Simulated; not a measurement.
# WCH2+ (sextet): PBE, r2SCAN, PBE0, B3LYP, r2SCANh, wB97M-V over vertical gaps between states and displaced geometries, def2-SVP

Aim: run WCH2+ (sextet) with these functionals over vertical gaps between states and displaced geometries, and hold them against the top wave-function level at the same points.

Program: an electronic-structure code, Gaussian basis. Level of theory: def2-SVP, all electrons in the functionals. These are calculated values, not measurements.

The runs, in order: PBE, r2SCAN, PBE0, B3LYP, r2SCANh, wB97M-V, at charge 1, sextet; charge 1, quartet; charge 1, octet; displaced geometry v1; displaced geometry v2 (not every functional at every point).

14 further runs of the same task are left out: 4 that didn't finish, 10 set aside as unsound or not needed. Runs told in other sessions of the task aren't counted.

## (1) The geometry

The geometry is a PBE0/def2-TZVP stationary point (not a proven minimum). No spin-orbit coupling is included. Elements past krypton take def2 core potentials.

4 atoms, charge 1, spin multiplicity 6.

Atoms are counted from 1 here; the program's logs count them from 0.

Bond lengths: W1–C2 2.012 Å, C2–H3 1.094 Å, C2–H4 1.094 Å. Angles: W1–C2–H3 123.0°, W1–C2–H4 123.0°, H3–C2–H4 114.0°.

No dispersion term is added; wB97M-V holds VV10 nonlocal correlation. B3LYP takes the VWN-RPA correlation.

The geometry shown and the zero of energy belong to the point charge 1, sextet. The yardstick, UCCSD(T), and other wave-function levels (R restricted, U unrestricted, valence and pair active spaces) come from earlier runs.

## (2) PBE, charge 1, sextet

Contents of in.yaml:

```yaml
crystal:
  periodic: [false, false, false]
  atoms:
    - {symbol: W, position_ang: [0.000000, 0.000000, 0.148696]}
    - {symbol: C, position_ang: [0.000000, 0.000000, -1.863310]}
    - {symbol: H, position_ang: [0.000000, -0.917554, -2.458762]}
    - {symbol: H, position_ang: [0.000000, 0.917554, -2.458762]}
basis:
  gaussian: {orbitals: def2-SVP}
total_charge: 1
magnetization: {spin_polarized: true, initial_magnetization: 5}
hamiltonian: {xc: {name: PBE}}
output: {orbitals: {seedname: orbitals}}
```

Launch:

```
> dft run in.yaml --threads 1 --pin off --events-out ev --progress --plain --max-ram 2393MiB
```

Standard output, shortened:

```text
Functional definition: PBE
  name "PBE"
  cite "Perdew, Burke & Ernzerhof, Phys. Rev. Lett. 77, 3865 (1996) doi:10.1103/PhysRevLett.77.3865"
  parent pbe
[...]
581 factors; their error is unknown
[...]
mean field -2881.36023795 eV, -105.8880356885 hartree, gradient 1.6e-5 eV, S^2 8.754462; 10 other end points of the search recorded, 0 dependent functions left out
reference -2881.36028223 eV, -105.8880373157 hartree; 13, 8 occupied and 43, 48 virtual orbitals, 581 factors
Total energy: -2881.36028223 eV, -105.8880373157 hartree
```

It took 13 s on 1 thread of Intel Xeon at 2.60GHz, shared host.

From the report: ⟨S²⟩ of the determinant 8.754 (pure sextet: 8.75).

## (3) PBE, charge 1, quartet

in.yaml: that of step 2 with these lines changed.

```diff
@@ -10,3 +10,3 @@
 total_charge: 1
-magnetization: {spin_polarized: true, initial_magnetization: 5}
+magnetization: {spin_polarized: true, initial_magnetization: 3}
 hamiltonian: {xc: {name: PBE}}
```

Launched as before.

Standard output, shortened:

```text
Functional definition: PBE
  name "PBE"
  cite "Perdew, Burke & Ernzerhof, Phys. Rev. Lett. 77, 3865 (1996) doi:10.1103/PhysRevLett.77.3865"
  parent pbe
[...]
581 factors; their error is unknown
[...]
mean field -2881.72978160 eV, -105.9016161673 hartree, gradient 4.0e-6 eV, S^2 3.902097; 16 other end points of the search recorded, 0 dependent functions left out
reference -2881.72982173 eV, -105.9016176420 hartree; 12, 9 occupied and 44, 47 virtual orbitals, 581 factors
Total energy: -2881.72982173 eV, -105.9016176420 hartree
```

Wall time 19 s (1 thread of Intel Xeon at 2.60GHz, shared host).

From the report: ⟨S²⟩ of the determinant 3.902 (pure quartet: 3.75).

From charge 1, sextet: -0.370 eV.

## (4) PBE, charge 1, octet

in.yaml: that of step 3 with these lines changed.

```diff
@@ -10,3 +10,3 @@
 total_charge: 1
-magnetization: {spin_polarized: true, initial_magnetization: 3}
+magnetization: {spin_polarized: true, initial_magnetization: 7}
 hamiltonian: {xc: {name: PBE}}
```

Same command.

Standard output, shortened:

```text
Functional definition: PBE
  name "PBE"
  cite "Perdew, Burke & Ernzerhof, Phys. Rev. Lett. 77, 3865 (1996) doi:10.1103/PhysRevLett.77.3865"
  parent pbe
[...]
581 factors; their error is unknown
[...]
mean field -2876.83280718 eV, -105.7216556764 hartree, gradient 2.5e-5 eV, S^2 15.753525; 0 other end points of the search recorded, 0 dependent functions left out
reference -2876.83285359 eV, -105.7216573819 hartree; 14, 7 occupied and 42, 49 virtual orbitals, 581 factors
Total energy: -2876.83285359 eV, -105.7216573819 hartree
```

It took 1.7 s on 1 thread of Intel Xeon at 2.60GHz, shared host.

From the report: ⟨S²⟩ of the determinant 15.754 (pure octet: 15.75).

From charge 1, sextet: +4.527 eV.

## (5) PBE, displaced geometry v1

Contents of in.yaml:

```yaml
crystal:
  periodic: [false, false, false]
  atoms:
    - {symbol: W, position_ang: [0.000094, 0.000860, 0.149769]}
    - {symbol: C, position_ang: [-0.000739, -0.015283, -1.873390]}
    - {symbol: H, position_ang: [0.047225, -0.873527, -2.511456]}
    - {symbol: H, position_ang: [-0.055552, 0.898767, -2.481652]}
basis:
  gaussian: {orbitals: def2-SVP}
total_charge: 1
magnetization: {spin_polarized: true, initial_magnetization: 5}
hamiltonian: {xc: {name: PBE}}
output: {orbitals: {seedname: orbitals}}
```

The command is unchanged.

Standard output, shortened:

```text
Functional definition: PBE
  name "PBE"
  cite "Perdew, Burke & Ernzerhof, Phys. Rev. Lett. 77, 3865 (1996) doi:10.1103/PhysRevLett.77.3865"
  parent pbe
[...]
581 factors; their error is unknown
[...]
mean field -2881.32687558 eV, -105.8868096442 hartree, gradient 2.9e-5 eV, S^2 8.754459; 4 other end points of the search recorded, 0 dependent functions left out
reference -2881.32691982 eV, -105.8868112700 hartree; 13, 8 occupied and 43, 48 virtual orbitals, 581 factors
Total energy: -2881.32691982 eV, -105.8868112700 hartree
```

Run time: 3 s. Hardware: 1 thread of Intel Xeon at 2.60GHz, shared host.

From the report: ⟨S²⟩ of the determinant 8.754 (pure sextet: 8.75).

From charge 1, sextet: +0.033 eV.

## (6) PBE, displaced geometry v2

Contents of in.yaml:

```yaml
crystal:
  periodic: [false, false, false]
  atoms:
    - {symbol: W, position_ang: [0.010484, 0.000018, 0.147864]}
    - {symbol: C, position_ang: [-0.154390, 0.008392, -1.852548]}
    - {symbol: H, position_ang: [-0.077770, -0.941586, -2.456180]}
    - {symbol: H, position_ang: [0.005339, 0.838253, -2.437965]}
basis:
  gaussian: {orbitals: def2-SVP}
total_charge: 1
magnetization: {spin_polarized: true, initial_magnetization: 5}
hamiltonian: {xc: {name: PBE}}
output: {orbitals: {seedname: orbitals}}
```

Same command.

Standard output, shortened:

```text
Functional definition: PBE
  name "PBE"
  cite "Perdew, Burke & Ernzerhof, Phys. Rev. Lett. 77, 3865 (1996) doi:10.1103/PhysRevLett.77.3865"
  parent pbe
[...]
581 factors; their error is unknown
[...]
mean field -2881.16955124 eV, -105.8810280813 hartree, gradient 1.5e-5 eV, S^2 8.754394; 4 other end points of the search recorded, 0 dependent functions left out
reference -2881.16959551 eV, -105.8810297082 hartree; 13, 8 occupied and 43, 48 virtual orbitals, 581 factors
Total energy: -2881.16959551 eV, -105.8810297082 hartree
```

Run time: 2.8 s. Hardware: 1 thread of Intel Xeon at 2.60GHz, shared host.

From the report: ⟨S²⟩ of the determinant 8.754 (pure sextet: 8.75).

From charge 1, sextet: +0.191 eV.

## (7) r2SCAN, charge 1, sextet

Contents of in.yaml:

```yaml
crystal:
  periodic: [false, false, false]
  atoms:
    - {symbol: W, position_ang: [0.000000, 0.000000, 0.148696]}
    - {symbol: C, position_ang: [0.000000, 0.000000, -1.863310]}
    - {symbol: H, position_ang: [0.000000, -0.917554, -2.458762]}
    - {symbol: H, position_ang: [0.000000, 0.917554, -2.458762]}
basis:
  gaussian: {orbitals: def2-SVP}
total_charge: 1
magnetization: {spin_polarized: true, initial_magnetization: 5}
hamiltonian: {xc: {name: r2SCAN}}
output: {forces: true}
```

Same command.

Standard output:

```text
Functional definition: r2SCAN
  name "r2SCAN"
  cite "Furness, Kaplan, Ning, Perdew & Sun, J. Phys. Chem. Lett. 11, 8208 (2020) doi:10.1021/acs.jpclett.0c02405"
  cite "Furness, Kaplan, Ning, Perdew & Sun, J. Phys. Chem. Lett. 11, 9248 (2020) doi:10.1021/acs.jpclett.0c03077"
  parent r2scan
  parameter k0 = 0.174
  parameter k1 = 0.065
  parameter a1 = 4.9479
  exchange = r2scan_x(k0 = k0, k1 = k1, a1 = a1)
  correlation = r2scan_c
581 factors; their error is unknown
mean field evaluation 1: about -2872.5692 eV, gradient 4.2e1 eV
mean field evaluation 2: about -2838.1008 eV, gradient 8.0e1 eV
mean field evaluation 4: about -2882.1000 eV, gradient 7.6e0 eV
mean field evaluation 8: about -2882.4507 eV, gradient 1.4e-1 eV
mean field evaluation 16: about -2880.5803 eV, gradient 8.6e0 eV
mean field evaluation 32: about -2881.1752 eV, gradient 1.2e0 eV
mean field -2882.45080081 eV, -105.9281131343 hartree, gradient 5.5e-5 eV, S^2 8.758106; 6 other end points of the search recorded, 0 dependent functions left out
the calculation of the forces begins
reference -2882.45081828 eV, -105.9281137766 hartree; 13, 8 occupied and 43, 48 virtual orbitals, 581 factors
Total energy: -2882.45081828 eV, -105.9281137766 hartree
Atom 0 at     0.000000     0.000000     0.148696 Å, force     0.000000     0.000000     0.294660 eV/Å
Atom 1 at     0.000000     0.000000    -1.863310 Å, force    -0.000000     0.000000     0.158383 eV/Å
Atom 2 at     0.000000    -0.917554    -2.458762 Å, force     0.000000    -0.335672    -0.226522 eV/Å
Atom 3 at     0.000000     0.917554    -2.458762 Å, force     0.000000     0.335672    -0.226522 eV/Å
Dipole moment:     0.000000    -0.000000    -0.149027 e Å
```

It took 16 s on 1 thread of Intel Xeon at 2.60GHz, shared host.

From the report: ⟨S²⟩ of the determinant 8.758 (pure sextet: 8.75).

## (8) r2SCAN, charge 1, quartet

in.yaml: that of step 7 with these lines changed.

```diff
@@ -10,3 +10,3 @@
 total_charge: 1
-magnetization: {spin_polarized: true, initial_magnetization: 5}
+magnetization: {spin_polarized: true, initial_magnetization: 3}
 hamiltonian: {xc: {name: r2SCAN}}
```

Launched as before.

Standard output:

```text
Functional definition: r2SCAN
  name "r2SCAN"
  cite "Furness, Kaplan, Ning, Perdew & Sun, J. Phys. Chem. Lett. 11, 8208 (2020) doi:10.1021/acs.jpclett.0c02405"
  cite "Furness, Kaplan, Ning, Perdew & Sun, J. Phys. Chem. Lett. 11, 9248 (2020) doi:10.1021/acs.jpclett.0c03077"
  parent r2scan
  parameter k0 = 0.174
  parameter k1 = 0.065
  parameter a1 = 4.9479
  exchange = r2scan_x(k0 = k0, k1 = k1, a1 = a1)
  correlation = r2scan_c
581 factors; their error is unknown
mean field evaluation 1: about -2858.7597 eV, gradient 6.4e1 eV
mean field evaluation 2: about -2651.3619 eV, gradient 1.4e2 eV
mean field evaluation 4: about -2880.1803 eV, gradient 1.8e1 eV
mean field evaluation 8: about -2882.3289 eV, gradient 5.7e-1 eV
mean field evaluation 16: about -2882.3111 eV, gradient 1.1e-3 eV
mean field evaluation 32: about -2882.6036 eV, gradient 6.5e-2 eV
mean field evaluation 64: about -2882.3111 eV, gradient 1.0e-3 eV
mean field evaluation 96: about -2882.3219 eV, gradient 5.0e-1 eV
mean field evaluation 128: about -2882.2775 eV, gradient 4.1e-1 eV
mean field evaluation 160: about -2877.5687 eV, gradient 9.0e0 eV
mean field -2882.60358021 eV, -105.9337276740 hartree, gradient 4.4e-6 eV, S^2 4.123216; 18 other end points of the search recorded, 0 dependent functions left out
the calculation of the forces begins
reference -2882.60359795 eV, -105.9337283257 hartree; 12, 9 occupied and 44, 47 virtual orbitals, 581 factors
Total energy: -2882.60359795 eV, -105.9337283257 hartree
Atom 0 at     0.000000     0.000000     0.148696 Å, force     0.000000     0.000000    -2.871076 eV/Å
Atom 1 at     0.000000     0.000000    -1.863310 Å, force    -0.000000     0.000000     3.094370 eV/Å
Atom 2 at     0.000000    -0.917554    -2.458762 Å, force     0.000000    -0.439917    -0.111647 eV/Å
Atom 3 at     0.000000     0.917554    -2.458762 Å, force     0.000000     0.439917    -0.111647 eV/Å
Dipole moment:    -0.000000    -0.000000     0.112060 e Å
```

Wall time 52 s (1 thread of Intel Xeon at 2.60GHz, shared host).

From the report: ⟨S²⟩ of the determinant 4.123 (pure quartet: 3.75).

From charge 1, sextet: -0.153 eV.

## (9) r2SCAN, charge 1, octet

in.yaml: that of step 8 with these lines changed.

```diff
@@ -10,3 +10,3 @@
 total_charge: 1
-magnetization: {spin_polarized: true, initial_magnetization: 3}
+magnetization: {spin_polarized: true, initial_magnetization: 7}
 hamiltonian: {xc: {name: r2SCAN}}
```

Same command.

Standard output:

```text
Functional definition: r2SCAN
  name "r2SCAN"
  cite "Furness, Kaplan, Ning, Perdew & Sun, J. Phys. Chem. Lett. 11, 8208 (2020) doi:10.1021/acs.jpclett.0c02405"
  cite "Furness, Kaplan, Ning, Perdew & Sun, J. Phys. Chem. Lett. 11, 9248 (2020) doi:10.1021/acs.jpclett.0c03077"
  parent r2scan
  parameter k0 = 0.174
  parameter k1 = 0.065
  parameter a1 = 4.9479
  exchange = r2scan_x(k0 = k0, k1 = k1, a1 = a1)
  correlation = r2scan_c
581 factors; their error is unknown
mean field evaluation 1: about -2873.4571 eV, gradient 2.9e1 eV
mean field evaluation 2: about -2872.3427 eV, gradient 3.3e1 eV
mean field evaluation 4: about -2878.3339 eV, gradient 9.9e-1 eV
mean field evaluation 8: about -2878.3113 eV, gradient 2.2e-2 eV
mean field -2878.31132122 eV, -105.7759900654 hartree, gradient 5.2e-5 eV, S^2 15.756925; 0 other end points of the search recorded, 0 dependent functions left out
the calculation of the forces begins
reference -2878.31133934 eV, -105.7759907313 hartree; 14, 7 occupied and 42, 49 virtual orbitals, 581 factors
Total energy: -2878.31133934 eV, -105.7759907313 hartree
Atom 0 at     0.000000     0.000000     0.148696 Å, force     0.000000     0.000000     5.450242 eV/Å
Atom 1 at     0.000000     0.000000    -1.863310 Å, force    -0.000000     0.000000    -7.223883 eV/Å
Atom 2 at     0.000000    -0.917554    -2.458762 Å, force     0.000000    -1.328655     0.886821 eV/Å
Atom 3 at     0.000000     0.917554    -2.458762 Å, force     0.000000     1.328655     0.886821 eV/Å
Dipole moment:     0.000000    -0.000000    -0.546601 e Å
```

Wall time 4.1 s (1 thread of Intel Xeon at 2.60GHz, shared host).

From the report: ⟨S²⟩ of the determinant 15.757 (pure octet: 15.75).

From charge 1, sextet: +4.139 eV.

## (10) r2SCAN, displaced geometry v1

Contents of in.yaml:

```yaml
crystal:
  periodic: [false, false, false]
  atoms:
    - {symbol: W, position_ang: [0.000094, 0.000860, 0.149769]}
    - {symbol: C, position_ang: [-0.000739, -0.015283, -1.873390]}
    - {symbol: H, position_ang: [0.047225, -0.873527, -2.511456]}
    - {symbol: H, position_ang: [-0.055552, 0.898767, -2.481652]}
basis:
  gaussian: {orbitals: def2-SVP}
total_charge: 1
magnetization: {spin_polarized: true, initial_magnetization: 5}
hamiltonian: {xc: {name: r2SCAN}}
output: {forces: true}
```

The command is unchanged.

Standard output:

```text
Functional definition: r2SCAN
  name "r2SCAN"
  cite "Furness, Kaplan, Ning, Perdew & Sun, J. Phys. Chem. Lett. 11, 8208 (2020) doi:10.1021/acs.jpclett.0c02405"
  cite "Furness, Kaplan, Ning, Perdew & Sun, J. Phys. Chem. Lett. 11, 9248 (2020) doi:10.1021/acs.jpclett.0c03077"
  parent r2scan
  parameter k0 = 0.174
  parameter k1 = 0.065
  parameter a1 = 4.9479
  exchange = r2scan_x(k0 = k0, k1 = k1, a1 = a1)
  correlation = r2scan_c
581 factors; their error is unknown
mean field evaluation 1: about -2872.4435 eV, gradient 4.2e1 eV
mean field evaluation 2: about -2836.4811 eV, gradient 8.1e1 eV
mean field evaluation 4: about -2882.0225 eV, gradient 8.0e0 eV
mean field evaluation 8: about -2882.4228 eV, gradient 1.4e-1 eV
mean field evaluation 16: about -2882.4229 eV, gradient 8.2e-5 eV
mean field evaluation 32: about -2882.3363 eV, gradient 3.6e0 eV
mean field -2882.42286054 eV, -105.9270863485 hartree, gradient 8.2e-5 eV, S^2 8.758087; 5 other end points of the search recorded, 0 dependent functions left out
the calculation of the forces begins
reference -2882.42287799 eV, -105.9270869896 hartree; 13, 8 occupied and 43, 48 virtual orbitals, 581 factors
Total energy: -2882.42287799 eV, -105.9270869896 hartree
Atom 0 at     0.000094     0.000860     0.149769 Å, force     0.003593    -0.038294     0.005527 eV/Å
Atom 1 at    -0.000739    -0.015283    -1.873390 Å, force    -0.058158     0.926712     0.488924 eV/Å
Atom 2 at     0.047225    -0.873527    -2.511456 Å, force     0.072420    -1.236478    -0.536949 eV/Å
Atom 3 at    -0.055552     0.898767    -2.481652 Å, force    -0.017855     0.348060     0.042499 eV/Å
Dipole moment:    -0.001074     0.010117    -0.146675 e Å
```

Run time: 5.5 s. Hardware: 1 thread of Intel Xeon at 2.60GHz, shared host.

From the report: ⟨S²⟩ of the determinant 8.758 (pure sextet: 8.75).

From charge 1, sextet: +0.028 eV.

## (11) r2SCAN, displaced geometry v2

Contents of in.yaml:

```yaml
crystal:
  periodic: [false, false, false]
  atoms:
    - {symbol: W, position_ang: [0.010484, 0.000018, 0.147864]}
    - {symbol: C, position_ang: [-0.154390, 0.008392, -1.852548]}
    - {symbol: H, position_ang: [-0.077770, -0.941586, -2.456180]}
    - {symbol: H, position_ang: [0.005339, 0.838253, -2.437965]}
basis:
  gaussian: {orbitals: def2-SVP}
total_charge: 1
magnetization: {spin_polarized: true, initial_magnetization: 5}
hamiltonian: {xc: {name: r2SCAN}}
output: {forces: true}
```

The command is unchanged.

Standard output:

```text
Functional definition: r2SCAN
  name "r2SCAN"
  cite "Furness, Kaplan, Ning, Perdew & Sun, J. Phys. Chem. Lett. 11, 8208 (2020) doi:10.1021/acs.jpclett.0c02405"
  cite "Furness, Kaplan, Ning, Perdew & Sun, J. Phys. Chem. Lett. 11, 9248 (2020) doi:10.1021/acs.jpclett.0c03077"
  parent r2scan
  parameter k0 = 0.174
  parameter k1 = 0.065
  parameter a1 = 4.9479
  exchange = r2scan_x(k0 = k0, k1 = k1, a1 = a1)
  correlation = r2scan_c
581 factors; their error is unknown
mean field evaluation 1: about -2871.6586 eV, gradient 4.3e1 eV
mean field evaluation 2: about -2835.8185 eV, gradient 8.1e1 eV
mean field evaluation 4: about -2881.8644 eV, gradient 8.0e0 eV
mean field evaluation 8: about -2882.2704 eV, gradient 1.4e-1 eV
mean field evaluation 16: about -2882.2705 eV, gradient 2.3e-4 eV
mean field evaluation 32: about -2880.7513 eV, gradient 4.1e0 eV
mean field -2882.27048703 eV, -105.9214867254 hartree, gradient 8.8e-5 eV, S^2 8.757966; 5 other end points of the search recorded, 0 dependent functions left out
the calculation of the forces begins
reference -2882.27050452 eV, -105.9214873678 hartree; 13, 8 occupied and 43, 48 virtual orbitals, 581 factors
Total energy: -2882.27050452 eV, -105.9214873678 hartree
Atom 0 at     0.010484     0.000018     0.147864 Å, force    -0.157829     0.012021     0.408649 eV/Å
Atom 1 at    -0.154390     0.008392    -1.852548 Å, force     0.372393    -3.261295     0.937060 eV/Å
Atom 2 at    -0.077770    -0.941586    -2.456180 Å, force    -0.369354     0.485278     0.430825 eV/Å
Atom 3 at     0.005339     0.838253    -2.437965 Å, force     0.154790     2.763995    -1.776534 eV/Å
Dipole moment:     0.035777    -0.016193    -0.140837 e Å
```

Wall time 6 s (1 thread of Intel Xeon at 2.60GHz, shared host).

From the report: ⟨S²⟩ of the determinant 8.758 (pure sextet: 8.75).

From charge 1, sextet: +0.180 eV.

## (12) PBE0, charge 1, sextet

Contents of in.yaml:

```yaml
crystal:
  periodic: [false, false, false]
  atoms:
    - {symbol: W, position_ang: [0.000000, 0.000000, 0.148696]}
    - {symbol: C, position_ang: [0.000000, 0.000000, -1.863310]}
    - {symbol: H, position_ang: [0.000000, -0.917554, -2.458762]}
    - {symbol: H, position_ang: [0.000000, 0.917554, -2.458762]}
basis:
  gaussian: {orbitals: def2-SVP}
total_charge: 1
magnetization: {spin_polarized: true, initial_magnetization: 5}
hamiltonian: {xc: {name: PBE0}}
output: {forces: true, orbitals: {seedname: orbitals}}
```

Launched as before.

Standard output:

```text
Functional definition: PBE0
  name "PBE0"
  cite "Adamo & Barone, J. Chem. Phys. 110, 6158 (1999) doi:10.1063/1.478522"
  cite "Perdew, Burke & Ernzerhof, Phys. Rev. Lett. 77, 3865 (1996) doi:10.1103/PhysRevLett.77.3865"
  parent pbe
  parameter a = 0.25
  parameter kappa = 0.804
  parameter beta = 0.06672455060314922
  exchange = (1 - a)*pbe_x(kappa = kappa, mu = beta*pi^2/3) + a*exact_x
  correlation = pbe_c(beta = beta)
571 factors; integrals over basis functions are off by at most 9.8e-4 eV
mean field evaluation 1: about -2872.4327 eV, gradient 3.8e1 eV
mean field evaluation 2: about -2852.3617 eV, gradient 6.7e1 eV
mean field evaluation 4: about -2880.2619 eV, gradient 3.6e0 eV
mean field evaluation 8: about -2880.4196 eV, gradient 3.7e-1 eV
mean field evaluation 16: about -2880.4209 eV, gradient 1.3e-4 eV
mean field -2880.42089076 eV, -105.8535153160 hartree, gradient 1.8e-5 eV, S^2 8.755622; 2 other end points of the search recorded, 0 dependent functions left out
the calculation of the forces begins
reference -2880.42092413 eV, -105.8535165425 hartree; 13, 8 occupied and 43, 48 virtual orbitals, 571 factors
Total energy: -2880.42092413 eV, -105.8535165425 hartree
Atom 0 at     0.000000     0.000000     0.148696 Å, force     0.000000    -0.000000     0.123535 eV/Å
Atom 1 at     0.000000     0.000000    -1.863310 Å, force     0.000000     0.000000     0.305598 eV/Å
Atom 2 at     0.000000    -0.917554    -2.458762 Å, force    -0.000000    -0.305041    -0.214567 eV/Å
Atom 3 at     0.000000     0.917554    -2.458762 Å, force    -0.000000     0.305041    -0.214567 eV/Å
Dipole moment:     0.000000    -0.000000    -0.125376 e Å
```

It took 3.1 s on 1 thread of Intel Xeon at 2.60GHz, shared host.

From the report: ⟨S²⟩ of the determinant 8.756 (pure sextet: 8.75).

[end of part 1 of 3]
